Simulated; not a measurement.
# CH3AlCl2S: single points with varied inputs

Aim: run CH3AlCl2S under a spread of inputs, and see what each costs and gives.

Program: an electronic-structure code, Gaussian basis. Level of theory: the settings change from run to run. These are calculated values, not measurements.

### 1 The relaxed structure

An earlier PBE0-D4 in a triple-zeta def2 set relaxation fixed the geometry.

SMILES `C[S][Al]([Cl])[Cl]`, 8 atoms, charge 0, spin multiplicity 1.

Atoms are counted from 1 here; the program's logs count them from 0.

Bond lengths: C1–S2 1.824 Å, C1–H6 1.089 Å, C1–H7 1.088 Å, C1–H8 1.089 Å, S2–Al3 2.148 Å, Al3–Cl4 2.078 Å, Al3–Cl5 2.086 Å. Angles: S2–C1–H6 107.7°, S2–C1–H7 112.0°, S2–C1–H8 108.7°, H6–C1–H7 109.3°, H6–C1–H8 109.5°, H7–C1–H8 109.5°, C1–S2–Al3 103.2°, S2–Al3–Cl4 119.1°, S2–Al3–Cl5 121.6°, Cl4–Al3–Cl5 119.3°.

### 2 MP2/def2-TZVP

Contents of in.yaml:

```yaml
crystal:
  periodic: [false, false, false]
  atoms:
    - {symbol: C, position_ang: [0.617127, -0.608979, 1.171711]}
    - {symbol: S, position_ang: [0.532286, -1.050169, -0.596334]}
    - {symbol: Al, position_ang: [-0.623210, 0.549087, -1.446412]}
    - {symbol: Cl, position_ang: [-1.051490, 0.517021, -3.479992]}
    - {symbol: Cl, position_ang: [-1.315123, 2.136708, -0.283079]}
    - {symbol: H, position_ang: [1.660575, -0.665240, 1.477521]}
    - {symbol: H, position_ang: [0.240185, 0.394006, 1.360573]}
    - {symbol: H, position_ang: [0.031749, -1.329634, 1.740113]}
basis:
  gaussian: {orbitals: def2-TZVP}
hamiltonian: {xc: {name: HF}}
correlation: {method: mp2}
output: {forces: true}
```

The run is started by

```
$ dft run in.yaml --threads 4 --pin off --events-out ev --progress --plain --max-ram 10444MiB
```

Standard output:

```text
Functional definition: HF
  name "HF"
  cite "Fock, Z. Phys. 61, 126 (1930) doi:10.1007/BF01340294"
  parent pbe
  exchange = exact_x
  correlation = 0
1221 factors; integrals over basis functions are off by at most 1.2e-3 eV
mean field evaluation 1: about -43490.3775 eV, gradient 2.4e1 eV
mean field evaluation 2: about -43490.6392 eV, gradient 2.4e1 eV
mean field evaluation 4: about -43492.4869 eV, gradient 2.8e0 eV
mean field evaluation 8: about -43492.5329 eV, gradient 2.0e-1 eV
mean field -43492.53318096 eV, -1598.3211141023 hartree, gradient 3.3e-6 eV, S^2 0.000000; 0 other end points of the search recorded, 0 dependent functions left out
21 core orbitals not correlated: weight in the atoms' cores, before any rotation towards them, 1.000 or more for the frozen orbitals, at most 0.000 for the correlated occupied ones
reference -43492.53318096 eV, -1598.3211141023 hartree; 15, 15 occupied and 161, 161 virtual orbitals, 1221 factors
second order -21.08297024 eV of doubles, -0.00000000 eV of singles
the calculation of the forces begins
mean field evaluation 16: about -43492.1325 eV, gradient 1.9e0 eV
Total energy: -43513.61615120 eV, -1599.0958989682 hartree
Atom 0 at     0.617127    -0.608979     1.171711 Å, force     0.002142     0.049358     0.142656 eV/Å
Atom 1 at     0.532286    -1.050169    -0.596334 Å, force     0.050571    -0.122451    -0.115052 eV/Å
Atom 2 at    -0.623210     0.549087    -1.446412 Å, force    -0.018571     0.031609     0.003529 eV/Å
Atom 3 at    -1.051490     0.517021    -3.479992 Å, force    -0.010770    -0.007964    -0.072545 eV/Å
Atom 4 at    -1.315123     2.136708    -0.283079 Å, force    -0.026246     0.056388     0.038729 eV/Å
Atom 5 at     1.660575    -0.665240     1.477521 Å, force    -0.029405    -0.000095    -0.000294 eV/Å
Atom 6 at     0.240185     0.394006     1.360573 Å, force     0.013522    -0.027506     0.010390 eV/Å
Atom 7 at     0.031749    -1.329634     1.740113 Å, force     0.018758     0.020662    -0.007413 eV/Å
Dipole moment:     0.116928    -0.063072     0.406959 e Å
```

It took 14 s on 4 threads of AMD EPYC, shared host.

Largest force 0.175 eV/Å, dipole 2.06 D.

### 3 revPBE/def2-TZVPD

Options: charge -1, multiplicity 2, density fitting with def2-universal-jkfit, relativity set to scalar.

Changes to in.yaml since step 2:

```diff
@@ -12,5 +12,5 @@
 basis:
-  gaussian: {orbitals: def2-TZVP}
-hamiltonian: {xc: {name: HF}}
-correlation: {method: mp2}
-output: {forces: true}
+  gaussian: {orbitals: def2-TZVPD, fitting: {mean_field: def2-universal-jkfit}}
+total_charge: -1
+magnetization: {spin_polarized: true, initial_magnetization: 1}
+hamiltonian: {xc: {name: revPBE}, pseudopotentials: {relativity: scalar}}
```

Launched as before.

Standard output:

```text
Functional definition: revPBE
  name "revPBE"
  cite "Zhang & Yang, Phys. Rev. Lett. 80, 890 (1998) doi:10.1103/PhysRevLett.80.890"
  cite "Perdew, Burke & Ernzerhof, Phys. Rev. Lett. 77, 3865 (1996) doi:10.1103/PhysRevLett.77.3865"
  parameter kappa = 1.245
  parameter beta = 0.06672455060314922
  exchange = pbe_x(kappa = kappa, mu = beta*pi^2/3)
  correlation = pbe_c(beta = beta)
641 factors; integrals over basis functions are off by at most 3.4e-1 eV
mean field evaluation 1: about -43660.3990 eV, gradient 3.5e1 eV
mean field evaluation 2: about -43628.5066 eV, gradient 7.6e1 eV
mean field evaluation 4: about -43666.8406 eV, gradient 1.1e1 eV
mean field evaluation 8: about -43667.7547 eV, gradient 1.7e-1 eV
mean field evaluation 16: about -43667.7540 eV, gradient 2.4e-3 eV
mean field evaluation 32: about -43666.3374 eV, gradient 4.1e0 eV
mean field evaluation 64: about -43667.2685 eV, gradient 1.7e0 eV
mean field -43667.75399958 eV, -1604.7603604179 hartree, gradient 1.1e-5 eV, S^2 0.753179; 10 other end points of the search recorded, 0 dependent functions left out
reference -43667.75405912 eV, -1604.7603626060 hartree; 37, 36 occupied and 208, 209 virtual orbitals, 641 factors
Total energy: -43667.75405912 eV, -1604.7603626060 hartree
Relativity: scalar
```

Run time: 36 s. Hardware: 4 threads of AMD EPYC, shared host.

⟨S²⟩ 0.753.

### 4 B97M-V/cc-pVDZ

Changes to in.yaml since step 3:

```diff
@@ -12,5 +12,4 @@
 basis:
-  gaussian: {orbitals: def2-TZVPD, fitting: {mean_field: def2-universal-jkfit}}
-total_charge: -1
-magnetization: {spin_polarized: true, initial_magnetization: 1}
-hamiltonian: {xc: {name: revPBE}, pseudopotentials: {relativity: scalar}}
+  gaussian: {orbitals: cc-pVDZ}
+hamiltonian: {xc: {name: B97M-V}}
+output: {forces: true}
```

Launched as before.

Standard output:

```text
Functional definition: B97M-V
  name "B97M-V"
  cite "Mardirossian & Head-Gordon, J. Chem. Phys. 142, 074111 (2015) doi:10.1063/1.4907719"
  cite "Becke, J. Chem. Phys. 107, 8554 (1997) doi:10.1063/1.475007"
  cite "Vydrov & Van Voorhis, J. Chem. Phys. 133, 244103 (2010) doi:10.1063/1.3521275"
  # Of w^i u^j: cxij and so on, Table III.
  parameter cx00 = 1.000
  parameter cx01 = 1.308
  parameter cx02 = 1.901
  parameter cx10 = 0.416
  parameter cx11 = 3.070
  parameter css00 = 1.000
  parameter css02 = -1.855
  parameter css10 = -5.668
  parameter css32 = -20.497
  parameter css42 = -20.364
  parameter cos00 = 1.000
  parameter cos01 = 1.573
  parameter cos03 = -6.298
  parameter cos10 = 2.535
  parameter cos32 = -6.427
  parameter b = 6.0
  parameter c = 0.01
  gx(w, u) = cx00 + cx01*u + cx02*u^2 + (cx10 + cx11*u)*w
  gss(w, u) = css00 + css02*u^2 + css10*w + (css32*w^3 + css42*w^4)*u^2
  gos(w, u) = cos00 + cos01*u + cos03*u^3 + cos10*w + cos32*w^3*u^2
  exchange = spin_sum(e_x_unif_s*gx(b97_w, b97_u_x))
  correlation = spin_sum(e_c_pw_mod_same_spin*gss(b97_w, b97_u_same))
      + integral(e_c_pw_mod_opposite_spin*gos(b97_w_opposite, b97_u_opposite)) + vv10(b, c)
1386 factors; their error is unknown
mean field evaluation 1: about -43554.2455 eV, gradient 4.0e1 eV
mean field evaluation 2: about -43550.5649 eV, gradient 5.2e1 eV
mean field evaluation 4: about -43558.3364 eV, gradient 1.2e0 eV
mean field evaluation 8: about -43558.2704 eV, gradient 2.2e-2 eV
mean field evaluation 16: about -43558.2704 eV, gradient 1.6e-5 eV
mean field -43558.27039040 eV, -1600.7369119912 hartree, gradient 1.6e-5 eV, S^2 0.000000; 0 other end points of the search recorded, 0 dependent functions left out
the calculation of the forces begins
reference -43558.27044609 eV, -1600.7369140375 hartree; 36, 36 occupied and 65, 65 virtual orbitals, 1386 factors
Total energy: -43558.27044609 eV, -1600.7369140375 hartree
Atom 0 at     0.617127    -0.608979     1.171711 Å, force    -0.000245     0.025488     0.016656 eV/Å
Atom 1 at     0.532286    -1.050169    -0.596334 Å, force     0.129639    -0.246976    -0.100418 eV/Å
Atom 2 at    -0.623210     0.549087    -1.446412 Å, force     0.110202    -0.152642     0.095097 eV/Å
Atom 3 at    -1.051490     0.517021    -3.479992 Å, force    -0.095297    -0.007992    -0.458128 eV/Å
Atom 4 at    -1.315123     2.136708    -0.283079 Å, force    -0.153750     0.353999     0.259870 eV/Å
Atom 5 at     1.660575    -0.665240     1.477521 Å, force     0.122031    -0.010278     0.054090 eV/Å
Atom 6 at     0.240185     0.394006     1.360573 Å, force    -0.047390     0.130276     0.043159 eV/Å
Atom 7 at     0.031749    -1.329634     1.740113 Å, force    -0.065189    -0.091874     0.089674 eV/Å
Dipole moment:     0.132866    -0.085102     0.416052 e Å
```

It took 12 s on 4 threads of AMD EPYC, shared host.

Largest force 0.468 eV/Å, dipole 2.14 D.

### 5 PBE-QIDH/def2-TZVPP

Changes to in.yaml since step 4:

```diff
@@ -12,4 +12,4 @@
 basis:
-  gaussian: {orbitals: cc-pVDZ}
-hamiltonian: {xc: {name: B97M-V}}
+  gaussian: {orbitals: def2-TZVPP}
+hamiltonian: {xc: {name: PBE-QIDH}}
 output: {forces: true}
```

Same command.

Standard output:

```text
Functional definition: PBE-QIDH
  name "PBE-QIDH"
  cite "Brémond, Sancho-García, Pérez-Jiménez & Adamo, J. Chem. Phys. 141, 031101 (2014) doi:10.1063/1.4890314"
  cite "Perdew, Burke & Ernzerhof, Phys. Rev. Lett. 77, 3865 (1996) doi:10.1103/PhysRevLett.77.3865"
  parameter a = 3^(-1/3)
  parameter c = 1/3
  exchange = (1 - a)*pbe_x + a*exact_x
  correlation = (1 - c)*pbe_c + c*(mp2_os + mp2_ss)
1412 factors; integrals over basis functions are off by at most 1.2e-3 eV
mean field evaluation 1: about -43534.4882 eV, gradient 2.7e1 eV
mean field evaluation 2: about -43534.6713 eV, gradient 2.8e1 eV
mean field evaluation 4: about -43536.5899 eV, gradient 2.9e0 eV
mean field evaluation 8: about -43536.6189 eV, gradient 1.4e-1 eV
mean field evaluation 16: about -43536.6190 eV, gradient 1.1e-4 eV
mean field -43536.61898563 eV, -1599.9412375417 hartree, gradient 6.1e-6 eV, S^2 0.000000; 0 other end points of the search recorded, 0 dependent functions left out
21 core orbitals not correlated: weight in the atoms' cores, before any rotation towards them, 1.000 or more for the frozen orbitals, at most 0.000 for the correlated occupied ones
reference -43536.61899845 eV, -1599.9412380129 hartree; 15, 15 occupied and 205, 205 virtual orbitals, 1412 factors
second order -24.43591041 eV of doubles, -0.00000000 eV of singles
the calculation of the forces begins
Total energy: -43544.76430192 eV, -1600.2405723943 hartree
Atom 0 at     0.617127    -0.608979     1.171711 Å, force     0.004993     0.009808     0.059083 eV/Å
Atom 1 at     0.532286    -1.050169    -0.596334 Å, force    -0.041581     0.096636     0.095690 eV/Å
Atom 2 at    -0.623210     0.549087    -1.446412 Å, force    -0.015555     0.027135    -0.003577 eV/Å
Atom 3 at    -1.051490     0.517021    -3.479992 Å, force     0.028171     0.000013     0.126576 eV/Å
Atom 4 at    -1.315123     2.136708    -0.283079 Å, force     0.043239    -0.098779    -0.070059 eV/Å
Atom 5 at     1.660575    -0.665240     1.477521 Å, force    -0.184708     0.007474    -0.060696 eV/Å
Atom 6 at     0.240185     0.394006     1.360573 Å, force     0.060805    -0.166943    -0.040505 eV/Å
Atom 7 at     0.031749    -1.329634     1.740113 Å, force     0.104635     0.124656    -0.106512 eV/Å
Dipole moment:     0.119013    -0.064922     0.412314 e Å
```

Wall time 32 s (4 threads of AMD EPYC, shared host); peak memory 0.78 GiB.

Largest force 0.195 eV/Å, dipole 2.08 D.

### 6 PBE0-DH/pcseg-2

Changes to in.yaml since step 5:

```diff
@@ -12,4 +12,4 @@
 basis:
-  gaussian: {orbitals: def2-TZVPP}
-hamiltonian: {xc: {name: PBE-QIDH}}
+  gaussian: {orbitals: pcseg-2}
+hamiltonian: {xc: {name: PBE0-DH}}
 output: {forces: true}
```

The command is unchanged.

Standard output:

```text
Functional definition: PBE0-DH
  name "PBE0-DH"
  cite "Brémond & Adamo, J. Chem. Phys. 135, 024106 (2011) doi:10.1063/1.3604569"
  cite "Perdew, Burke & Ernzerhof, Phys. Rev. Lett. 77, 3865 (1996) doi:10.1103/PhysRevLett.77.3865"
  parameter a = 1/2
  parameter c = 1/8
  exchange = (1 - a)*pbe_x + a*exact_x
  correlation = (1 - c)*pbe_c + c*(mp2_os + mp2_ss)
1306 factors; integrals over basis functions are off by at most 9.5e-4 eV
mean field evaluation 1: about -43546.2697 eV, gradient 3.4e1 eV
mean field evaluation 2: about -43546.3991 eV, gradient 3.4e1 eV
mean field evaluation 4: about -43549.1106 eV, gradient 3.5e0 eV
mean field evaluation 8: about -43549.1422 eV, gradient 1.2e-1 eV
mean field evaluation 16: about -43549.1423 eV, gradient 6.1e-5 eV
mean field -43549.14228931 eV, -1600.4014604633 hartree, gradient 4.9e-6 eV, S^2 0.000000; 0 other end points of the search recorded, 0 dependent functions left out
21 core orbitals not correlated: weight in the atoms' cores, before any rotation towards them, 1.000 or more for the frozen orbitals, at most 0.000 for the correlated occupied ones
reference -43549.14231351 eV, -1600.4014613526 hartree; 15, 15 occupied and 172, 172 virtual orbitals, 1306 factors
second order -25.40273336 eV of doubles, -0.00000000 eV of singles
the calculation of the forces begins
Total energy: -43552.31765518 eV, -1600.5181530067 hartree
Atom 0 at     0.617127    -0.608979     1.171711 Å, force    -0.001009     0.002203     0.035315 eV/Å
Atom 1 at     0.532286    -1.050169    -0.596334 Å, force    -0.090325     0.165697     0.042822 eV/Å
Atom 2 at    -0.623210     0.549087    -1.446412 Å, force    -0.023942     0.033576    -0.022351 eV/Å
Atom 3 at    -1.051490     0.517021    -3.479992 Å, force     0.049962     0.006177     0.245354 eV/Å
Atom 4 at    -1.315123     2.136708    -0.283079 Å, force     0.081102    -0.187133    -0.138008 eV/Å
Atom 5 at     1.660575    -0.665240     1.477521 Å, force    -0.168313     0.012201    -0.054875 eV/Å
Atom 6 at     0.240185     0.394006     1.360573 Å, force     0.061160    -0.150803    -0.016630 eV/Å
Atom 7 at     0.031749    -1.329634     1.740113 Å, force     0.091367     0.118082    -0.091628 eV/Å
Dipole moment:     0.129596    -0.074543     0.434379 e Å
```

It took 26 s on 4 threads of AMD EPYC, shared host; peak memory 0.67 GiB.

Largest force 0.250 eV/Å, dipole 2.21 D.

(Part 1 of 2 ends here.)
